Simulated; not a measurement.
# GaSb3 (Fm-3m): notebook, part 2 of 2

Earlier steps stand in the parts before.

### Step 3. Single point, LDA, 24.40 Å³/atom (volume scaled by 0.94)

input.yaml

```yaml
crystal:
  lattice:
    - [0.0, 3.6544390392, 3.6544390392]
    - [3.6544390392, 0.0, 3.6544390392]
    - [3.6544390392, 3.6544390392, 0.0]
  atoms:
    - { symbol: Sb, position: [0.5, 0.5, 0.5] }
    - { symbol: Sb, position: [0.75, 0.75, 0.75] }
    - { symbol: Sb, position: [0.25, 0.25, 0.25] }
    - { symbol: Ga, position: [0.0, 0.0, 0.0] }
hamiltonian:
  xc: lda
  pseudopotentials: { kind: paw }
kpoints:
  mp_grid: { grid: [6, 6, 6] }
scf:
  occupations: { method: fermi_dirac, width: 0.05 }
output:
  forces: true
  stress: true
  eigenvalues: true
  write_density: true
  write_potential: true
  elf: true
  volumetric_format: npy
```

Potentials or basis: built-in PAW.

Command:

```sh
> dft run input.yaml --threads 2 --pin off --max-ram 5632MiB --backend cpu --events-out ev --progress --plain --runs-dir out
```

The program printed:

```text
Warning: RAYON_NUM_THREADS=2 ignored (pool sized by the plan → 2); use --threads N
Engine: dft, aarch64-unknown-linux-gnu
Pseudopotentials: kind: paw
Pseudopotential: Sb, paw, valence charge 15, recommended cutoff 420 eV (normal), Sb.paw
Pseudopotential: Ga, paw, valence charge 13, recommended cutoff 420 eV (normal), Ga.paw
Functional definition: SPW92
  exchange = slater_x
  correlation = pw_c
Crystal: 4 atoms, lattice volume = 97.610 Å³
Basis set: ecut = 420 eV, 1917 PW (Γ)
Bands: 35, of which v1, the nominal top of the filled ones, is band 29 counted from 1 (28 counted from 0)
Symmetry: 48 space group operations
Space group: Fm-3m (ITA 225), of the structure as read, at distance tolerance 4.6e-5 Å
k-points: 16 of 216
Non-local potential: Sb, projectors of the file, l = 0: 2, l = 1: 2, l = 2: 2, l = 3: 2
Non-local potential: Ga, projectors of the file, l = 0: 2, l = 1: 2, l = 2: 3, l = 3: 1
PAW form: soft (Blöchl's): semilocal exchange-correlation on the pseudo side does not see the compensation charge
PAW frozen core: Sb, regenerated for the run's functional, and the local potential with it (the file was generated under x = pbe(κ = 0.804, μ = 0.2195149727645171), c = pbe(β = 0.06672455060314922))
PAW frozen core: Ga, regenerated for the run's functional, and the local potential with it (the file was generated under x = pbe(κ = 0.804, μ = 0.2195149727645171), c = pbe(β = 0.06672455060314922))
PAW one-centre angular grid: Sb, 590 points (default); XC on 64 Gauss nodes
PAW one-centre angular grid: Ga, 590 points (default); XC on 64 Gauss nodes
Initial density: superposition of atomic densities (neutral atoms: chi_scale 0, normalization atom), corrected by the library's trained network
Initial wavefunctions: pseudopotential atomic-orbital guess
Functional: x = slater, c = lda
SCF iter   1: F=—  HF=-22713.604551 eV  |F-HF|=—  |Δ(HF+E_count)|=         —  Δρ=6.37e-3  dr2=2.82e-2  ethr=1.77e-3  ⟨swp⟩=8.9  Hψ=2477  notcnv=0
preconditioner: auto → Kerker (q_TF=auto, 2.502 Å⁻¹)  [metal: Δε(μ)=0.115 eV  Ē_g=11.235 eV  σ=0.050 eV  W_gap=0.50  n_scr=26 (ndim 8)  ℏωp=19.9 eV  f_vac=0.000  D(μ)=4.17/eV (n_scr^D=26)]
SCF iter   2: F=—  HF=-22713.593395 eV  |F-HF|=—  |Δ(HF+E_count)|=   1.12e-2  Δρ=3.55e-3  dr2=9.03e-3  ethr=4.86e-5  ⟨swp⟩=2.0  Hψ=831  notcnv=0  defer=1
SCF iter   3: F=—  HF=-22713.590824 eV  |F-HF|=—  |Δ(HF+E_count)|=   2.57e-3  Δρ=1.07e-3  dr2=1.06e-3  ethr=1.56e-5  ⟨swp⟩=2.5  Hψ=1054  notcnv=0  defer=1
SCF iter   4: F=—  HF=-22713.590008 eV  |F-HF|=—  |Δ(HF+E_count)|=   8.16e-4  Δρ=3.70e-4  dr2=1.82e-4  ethr=1.82e-6  ⟨swp⟩=2.0  Hψ=775  notcnv=0  defer=1
SCF iter   5: F=—  HF=-22713.589960 eV  |F-HF|=—  |Δ(HF+E_count)|=   4.85e-5  Δρ=2.11e-4  dr2=1.86e-5  ethr=3.13e-7  ⟨swp⟩=2.0  Hψ=1024  notcnv=0  defer=1
SCF iter   6: F=—  HF=-22713.589945 eV  |F-HF|=—  |Δ(HF+E_count)|=   1.53e-5  Δρ=3.24e-5  dr2=1.31e-6  ethr=3.21e-8  ⟨swp⟩=2.0  Hψ=1023  notcnv=0  defer=1
SCF iter   7: F=—  HF=-22713.589944 eV  |F-HF|=—  |Δ(HF+E_count)|=   2.89e-7  Δρ=1.39e-5  dr2=1.92e-7  ethr=2.27e-9  ⟨swp⟩=2.2  Hψ=1035  notcnv=0  defer=1
SCF iter   8: F=-22713.589944 eV  HF=-22713.589944 eV  |F-HF|=5.08e-9  |Δ(HF+E_count)|=   7.26e-8  Δρ=2.41e-6  dr2=4.11e-9  ethr=1.72e-10  ⟨swp⟩=10.8  Hψ=3873  notcnv=0
SCF 1 converged in 8 iterations: F = -22713.589944 eV  dr2 = 4.11e-9
SCF converged after 8 iterations
Free energy (F): -22713.589944 eV
Harris-Foulkes:  -22713.589944 eV  (|F-HF|=5.08e-9)
Internal energy: -22713.554335 eV  (E = F + TS)
E sigma→0 (E₀):  -22713.572139 eV
Entropy (-TS):   -0.035610 eV (-8.902 meV/atom)
Fermi energy:    11.427305 eV
--- Per-component energies (eV) ---
  E_band       = -462.241112
  E_kinetic    = 740.919231
  E_local      = -6052.540805  (includes V_loc(G=0)·N_el)
  E_nonlocal   = 1521.250051
  E_hartree    = 2785.039024
  E_xc         = -484.256160
  E_vxc        = -352.649958  (∫ρ·V_xc dr)
  E_paw        = -15186.617801  (= ΣΔE_a)
  E_vpaw       = -1889.299455  (= ΣTr[D̂ρ^β])
  E_aug_tail   = -0.000146  (compensation charges beyond the density's cutoff)
  E_ewald      = -6040.752678
  E_core_change = 3.404950  (= ΣΔE_core)
  E_smearing   = -0.035610  (= −TS)
  E_closure    = 0.000000  (closes the sum)
  Σ components = -22713.589944   (vs F -22713.589944, Δ=0.00e0)
--- Forces (eV/Å), atoms counted from 1 ---
  atom   1  Sb     0.00000000    -0.00000000     0.00000000
  atom   2  Sb     0.00000000     0.00000000     0.00000000
  atom   3  Sb    -0.00000000    -0.00000000    -0.00000000
  atom   4  Ga     0.00000000    -0.00000000    -0.00000000
  max |Σ_I F_I| component: 6.94e-18 eV/Å
--- Stress (GPa, compression-positive) ---
       -1.609032      -0.000000      -0.000000
       -0.000000      -1.609032       0.000000
       -0.000000      -0.000000      -1.609032
  P = ⅓ Tr σ = -1.6090 GPa (-16.090 kbar)
--- Band table (eV; the first three rows and the last of 16) ---
  k-point 0: bands = ["-17.9638", "-17.9638", "-17.9638", "-17.9530", "-17.9530", "-17.7499", "-17.7499", "-17.7479", "-17.7479", "-17.7479", "-17.7181", "-17.7181", "-17.7181", "-17.7102", "-17.7102", "-3.6785", "-3.6785", "-3.6785", "-3.6630", "-3.6630", "-1.6429", "3.6166", "4.6881", "8.2444", "8.5873", "8.5873", "8.5873", "8.7548", "8.7548", "8.7548", "10.4967", "10.4967", "10.4967", "14.8120", "14.8120"]
  k-point 1: bands = ["-17.9650", "-17.9650", "-17.9631", "-17.9519", "-17.9519", "-17.7486", "-17.7486", "-17.7452", "-17.7452", "-17.7438", "-17.7230", "-17.7193", "-17.7193", "-17.7127", "-17.7127", "-3.6802", "-3.6778", "-3.6778", "-3.6632", "-3.6632", "-1.4171", "3.2362", "4.2230", "7.2979", "7.9746", "7.9746", "8.0563", "9.2277", "9.2277", "10.6190", "10.6190", "10.8054", "12.1204", "15.7064", "15.7064"]
  k-point 2: bands = ["-17.9674", "-17.9674", "-17.9613", "-17.9496", "-17.9496", "-17.7428", "-17.7428", "-17.7408", "-17.7408", "-17.7358", "-17.7331", "-17.7235", "-17.7235", "-17.7180", "-17.7180", "-3.6839", "-3.6765", "-3.6765", "-3.6636", "-3.6636", "-0.7571", "1.9785", "3.7565", "6.3377", "7.6263", "7.6263", "8.7998", "8.7998", "9.1559", "11.9145", "11.9145", "13.3678", "13.5978", "15.3254", "16.0818"]
  k-point 15: bands = ["-17.9709", "-17.9675", "-17.9597", "-17.9487", "-17.9464", "-17.7505", "-17.7450", "-17.7424", "-17.7406", "-17.7328", "-17.7319", "-17.7250", "-17.7214", "-17.7162", "-17.7142", "-3.6857", "-3.6773", "-3.6727", "-3.6683", "-3.6629", "1.1198", "1.1678", "1.8820", "4.1023", "7.0370", "7.4988", "9.5315", "10.0845", "12.6375", "13.1627", "13.4257", "13.5824", "14.5058", "15.1464", "15.7362"]
```

Run time: 2.1 s. Hardware: 2 threads of Arm Neoverse V2, shared host; peak memory 0.37 GiB.

What came out:

```
Free energy            : -22713.5899 eV
Pressure               : -1.6 GPa
Band gap on the k mesh : none (metal or under the smearing width)
```

Caveat: the PAW data sets come from PBE, with cores solved anew for the run's functional, which leaves a small shift of forces and pressure.

### Step 4. Single point, LDA, 24.92 Å³/atom (volume scaled by 0.96)

Changes to input.yaml since step 3:

```diff
@@ -2,5 +2,5 @@
   lattice:
-    - [0.0, 3.6544390392, 3.6544390392]
-    - [3.6544390392, 0.0, 3.6544390392]
-    - [3.6544390392, 3.6544390392, 0.0]
+    - [0.0, 3.6801753734, 3.6801753734]
+    - [3.6801753734, 0.0, 3.6801753734]
+    - [3.6801753734, 3.6801753734, 0.0]
   atoms:
```

Command:

```sh
> dft run input.yaml --threads 2 --pin off --max-ram 5632MiB --backend cpu --events-out ev --progress --plain --runs-dir out
```

Wall time 2.2 s (2 threads of Arm Neoverse V2, shared host); peak memory 0.38 GiB.

Results (log left out):

- Free energy: -22713.5620 eV
- Pressure: -2.7 GPa
- Band gap on the k mesh: none (metal or under the smearing width)

Caveat: the PAW data sets come from PBE, with cores solved anew for the run's functional, which leaves a small shift of forces and pressure.

### Step 5. Single point, LDA, 25.44 Å³/atom (volume scaled by 0.98)

Changes to input.yaml since step 4:

```diff
@@ -2,5 +2,5 @@
   lattice:
-    - [0.0, 3.6801753734, 3.6801753734]
-    - [3.6801753734, 0.0, 3.6801753734]
-    - [3.6801753734, 3.6801753734, 0.0]
+    - [0.0, 3.7055566952, 3.7055566952]
+    - [3.7055566952, 0.0, 3.7055566952]
+    - [3.7055566952, 3.7055566952, 0.0]
   atoms:
```

Command:

```sh
> dft run input.yaml --threads 2 --pin off --max-ram 5632MiB --backend cpu --events-out ev --progress --plain --runs-dir out
```

Wall time 2.3 s (2 threads of Arm Neoverse V2, shared host); peak memory 0.37 GiB.

Results (log left out):

| Property | Result |
| --- | --- |
| Free energy | -22713.5210 eV |
| Pressure | -3.6 GPa |
| Band gap on the k mesh | none (metal or under the smearing width) |

Caveat: the PAW data sets come from PBE, with cores solved anew for the run's functional, which leaves a small shift of forces and pressure.

### Step 6. Single point, LDA, 25.96 Å³/atom

Changes to input.yaml since step 5:

```diff
@@ -2,5 +2,5 @@
   lattice:
-    - [0.0, 3.7055566952, 3.7055566952]
-    - [3.7055566952, 0.0, 3.7055566952]
-    - [3.7055566952, 3.7055566952, 0.0]
+    - [0.0, 3.730595, 3.730595]
+    - [3.730595, 0.0, 3.730595]
+    - [3.730595, 3.730595, 0.0]
   atoms:
@@ -21,5 +21 @@
   eigenvalues: true
-  write_density: true
-  write_potential: true
-  elf: true
-  volumetric_format: npy
```

Potentials or basis: built-in PAW.

Command:

```sh
> dft run input.yaml --threads 2 --pin off --max-ram 5632MiB --backend cpu --events-out ev --progress --plain --runs-dir out
```

Wall time 1.7 s (2 threads of Arm Neoverse V2, shared host); peak memory 0.37 GiB.

The run converged. Its results:

| Quantity | Value |
| --- | --- |
| Free energy | -22713.4683 eV |
| Pressure | -4.5 GPa |
| Band gap on the k mesh | none (metal or under the smearing width) |

Caveat: the PAW data sets come from PBE, with cores solved anew for the run's functional, which leaves a small shift of forces and pressure.

### Step 7. Single point, LDA, 26.48 Å³/atom (volume scaled by 1.02)

Changes to input.yaml since step 6:

```diff
@@ -2,5 +2,5 @@
   lattice:
-    - [0.0, 3.730595, 3.730595]
-    - [3.730595, 0.0, 3.730595]
-    - [3.730595, 3.730595, 0.0]
+    - [0.0, 3.7553016472, 3.7553016472]
+    - [3.7553016472, 0.0, 3.7553016472]
+    - [3.7553016472, 3.7553016472, 0.0]
   atoms:
```

Command:

```sh
> dft run input.yaml --threads 2 --pin off --max-ram 5632MiB --backend cpu --events-out ev --progress --plain --runs-dir out
```

Run time: 1.7 s. Hardware: 2 threads of Arm Neoverse V2, shared host; peak memory 0.37 GiB.

It converged, with:

```
Free energy            : -22713.4050 eV
Pressure               : -5.3 GPa
Band gap on the k mesh : none (metal or under the smearing width)
```

Caveat: the PAW data sets come from PBE, with cores solved anew for the run's functional, which leaves a small shift of forces and pressure.

### Step 8. Single point, LDA, 27.00 Å³/atom (volume scaled by 1.04)

Changes to input.yaml since step 7:

```diff
@@ -2,5 +2,5 @@
   lattice:
-    - [0.0, 3.7553016472, 3.7553016472]
-    - [3.7553016472, 0.0, 3.7553016472]
-    - [3.7553016472, 3.7553016472, 0.0]
+    - [0.0, 3.7796874061, 3.7796874061]
+    - [3.7796874061, 0.0, 3.7796874061]
+    - [3.7796874061, 3.7796874061, 0.0]
   atoms:
@@ -21 +21,5 @@
   eigenvalues: true
+  write_density: true
+  write_potential: true
+  elf: true
+  volumetric_format: npy
```

Command:

```sh
> dft run input.yaml --threads 2 --pin off --max-ram 5632MiB --backend cpu --events-out ev --progress --plain --runs-dir out
```

Run time: 2.1 s. Hardware: 2 threads of Arm Neoverse V2, shared host; peak memory 0.38 GiB.

The run converged. Its results:

```yaml
Free_energy: -22713.3319 eV
Pressure: -6.0 GPa
Band_gap_on_the_k_mesh: none (metal or under the smearing width)
```

Caveat: the PAW data sets come from PBE, with cores solved anew for the run's functional, which leaves a small shift of forces and pressure.

### Step 9. Single point, LDA, 27.52 Å³/atom (volume scaled by 1.06)

Changes to input.yaml since step 8:

```diff
@@ -2,5 +2,5 @@
   lattice:
-    - [0.0, 3.7796874061, 3.7796874061]
-    - [3.7796874061, 0.0, 3.7796874061]
-    - [3.7796874061, 3.7796874061, 0.0]
+    - [0.0, 3.8037624973, 3.8037624973]
+    - [3.8037624973, 0.0, 3.8037624973]
+    - [3.8037624973, 3.8037624973, 0.0]
   atoms:
@@ -21,5 +21 @@
   eigenvalues: true
-  write_density: true
-  write_potential: true
-  elf: true
-  volumetric_format: npy
```

Potentials or basis: built-in PAW.

Command:

```sh
> dft run input.yaml --threads 2 --pin off --max-ram 5632MiB --backend cpu --events-out ev --progress --plain --runs-dir out
```

It took 1.6 s on 2 threads of Arm Neoverse V2, shared host; peak memory 0.38 GiB.

Results (log left out):

```
Free energy            : -22713.2500 eV
Pressure               : -6.6 GPa
Band gap on the k mesh : none (metal or under the smearing width)
```

Caveat: the PAW data sets come from PBE, with cores solved anew for the run's functional, which leaves a small shift of forces and pressure.

### Step 10. Equation of state, LDA

No new run: the results of the series are fitted here.

What came out:

```
Equilibrium volume : 23.68 Å³/atom (rough: see the caveat)
Bulk modulus       : 57 GPa (rough)
```

Energy against volume, from the lowest point:
```
volume (Å³/atom)  energy (meV/atom)
          24.402               0.00
          24.922               6.99
          25.441              17.23
          25.960              30.40
          26.479              46.24
          26.998              64.51
          27.518              84.99
```

Caveat: the minimum lies near or beyond the end of the volumes run. The run has no spin-orbit coupling, so splittings on Sb are missing.
